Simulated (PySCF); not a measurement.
# SeO2 (SMILES O=[Se]=O): SVWN5/def2-TZVPP

Aim: the vertical singlet–triplet gap of SeO2 at SVWN5/def2-TZVPP, from 2 runs. 

Program for the calculation: PySCF 2.14.0.

1 further run of the same task is left out (set aside as unsound or not needed).

**The experiment to reproduce.**

From NIST CCCBDB, for the gas: dipole moment 2.62 D.

How close the calculation comes is told below.

## (1) The structure to begin with

SeO2 has 3 atoms, charge 0, and is taken as a singlet. As SMILES, `O=[Se]=O`. The shape is that of a PBE0-D4/def2-TZVP optimisation.

Bond lengths: O1–Se2 1.599 Å, Se2–O3 1.599 Å. Angles: O1–Se2–O3 113.8°.

## (2) The energy at SVWN5/def2-TZVPP

job.py

```python
from pyscf import gto, dft

mol = gto.M(
    atom='''
O      0.850377    -2.440317     0.179222
Se    -0.974872    -0.127934    -0.493729
O      0.124495     2.568270     0.314526
''',
    max_memory=1860,
    charge=0,
    unit='bohr',
    basis='def2-tzvpp',
    verbose=3,
)

myscf = dft.RKS(mol)
myscf.xc = 'svwn'
myscf.conv_tol = 1e-10
myscf.grids.level = 5
myscf.kernel()
if not myscf.converged:
    myscf = myscf.newton().run(myscf.mo_coeff, myscf.mo_occ)

e_final = myscf.e_tot
print('Final energy', e_final)
```

Started as:

```sh
OMP_NUM_THREADS=1 python job.py
```

Log:

```text
converged SCF energy = -2547.56203024802
Final energy -2547.5620302480215
```

It took 9.9 s on 1 thread of Arm Neoverse V1, shared host; peak memory 0.38 GiB.

## (3) The triplet at the same level

input.xyz

```xyz
3

O      0.450000    -1.291360     0.094840
Se    -0.515880    -0.067700    -0.261270
O      0.065880     1.359070     0.166440
```

run.py

```python
from pyscf import gto, dft

mol = gto.M(
    atom='input.xyz',
    max_memory=1860,
    charge=0,
    basis='def2-tzvpp',
    spin=2,
    verbose=4,
)

ks = dft.UKS(mol)
ks.xc = 'svwn'
ks.grids.level = 5
ks.conv_tol = 1e-10
ks.kernel()
if not ks.converged:
    ks = ks.newton().run(ks.mo_coeff, ks.mo_occ)

energy = ks.e_tot
print('E = %.10f Eh' % energy)
```

Started as:

```sh
OMP_NUM_THREADS=1 python run.py
```

Log:

```text
PySCF version 2.14.0

[INPUT] num. atoms = 3
[INPUT] num. electrons = 50
[INPUT] charge = 0
[INPUT] spin (= nelec alpha-beta = 2S) = 2
[INPUT] symmetry False subgroup None
[INPUT] Mole.unit = angstrom
[INPUT] Symbol           X                Y                Z      unit          X                Y                Z       unit  Magmom
[INPUT]  1 O      0.450000000000  -1.291360000000   0.094840000000 AA    0.850376756054  -2.440316728218   0.179221625654 Bohr   0.0
[INPUT]  2 Se    -0.515880000000  -0.067700000000  -0.261270000000 AA   -0.974871913141  -0.127934458633  -0.493728744565 Bohr   0.0
[INPUT]  3 O      0.065880000000   1.359070000000   0.166440000000 AA    0.124495157086   2.568270084113   0.314526016173 Bohr   0.0

nuclear repulsion = 192.664803130681
number of shells = 38
number of NR pGTOs = 195
number of NR cGTOs = 110
basis = def2-tzvpp
ecp = {}

[... 36 lines left out ...]
[... the frontier-level lines of each cycle are left out ...]
[... 5 lines left out ...]
[... 5 lines left out ...]
[... 5 lines left out ...]
[... 5 lines left out ...]
[... 5 lines left out ...]
[... 5 lines left out ...]
[... 5 lines left out ...]

cycle= 8 E= -2547.46719331434  delta_E= -0.000186  |g|= 0.000911  |ddm|= 0.0195


cycle= 9 E= -2547.46719369757  delta_E= -3.83e-07  |g|= 0.000212  |ddm|= 0.001


cycle= 10 E= -2547.46719371563  delta_E= -1.81e-08  |g|= 5.31e-05  |ddm|= 0.000167


cycle= 11 E= -2547.46719371698  delta_E= -1.35e-09  |g|= 1.22e-05  |ddm|= 5.71e-05


cycle= 12 E= -2547.46719371706  delta_E= -8.46e-11  |g|= 2.73e-06  |ddm|= 1.4e-05


Extra cycle  E= -2547.46719371704  delta_E= 2e-11  |g|= 5.2e-06  |ddm|= 6.67e-06
converged SCF energy = -2547.46719371704  <S^2> = 2.0043029  2S+1 = 3.0028672
E = -2547.4671937170 Eh
```

Wall time 17 s (1 thread of Arm Neoverse V1, shared host); peak memory 0.38 GiB.

## (4) What came out

Level: SVWN5/def2-TZVPP.

```
                                        quantity           value
                           singlet: total energy  -2547.56203 Eh
                          singlet: dipole moment          2.63 D
                            singlet: HOMO energy        -7.80 eV
                            singlet: LUMO energy        -5.07 eV
                          singlet: HOMO–LUMO gap         2.74 eV
                           triplet: total energy  -2547.46719 Eh
                          triplet: dipole moment          1.85 D
     triplet: HOMO energy (highest over α and β)        -5.28 eV
                                   triplet: ⟨S²⟩           2.004
vertical energy of the triplet above the singlet        2.581 eV
```

In words: At this shape the triplet lies 2.58 eV (60 kcal/mol) above the singlet. Mulliken charges (singlet) run from -0.38 on O1 to +0.75 on Se2. At SVWN5/def2-TZVPP: The measured dipole moment is 2.62 D (NIST CCCBDB); the computed value is within 0.01 D. Mulliken charges (triplet) run from -0.32 on O1 to +0.64 on Se2.
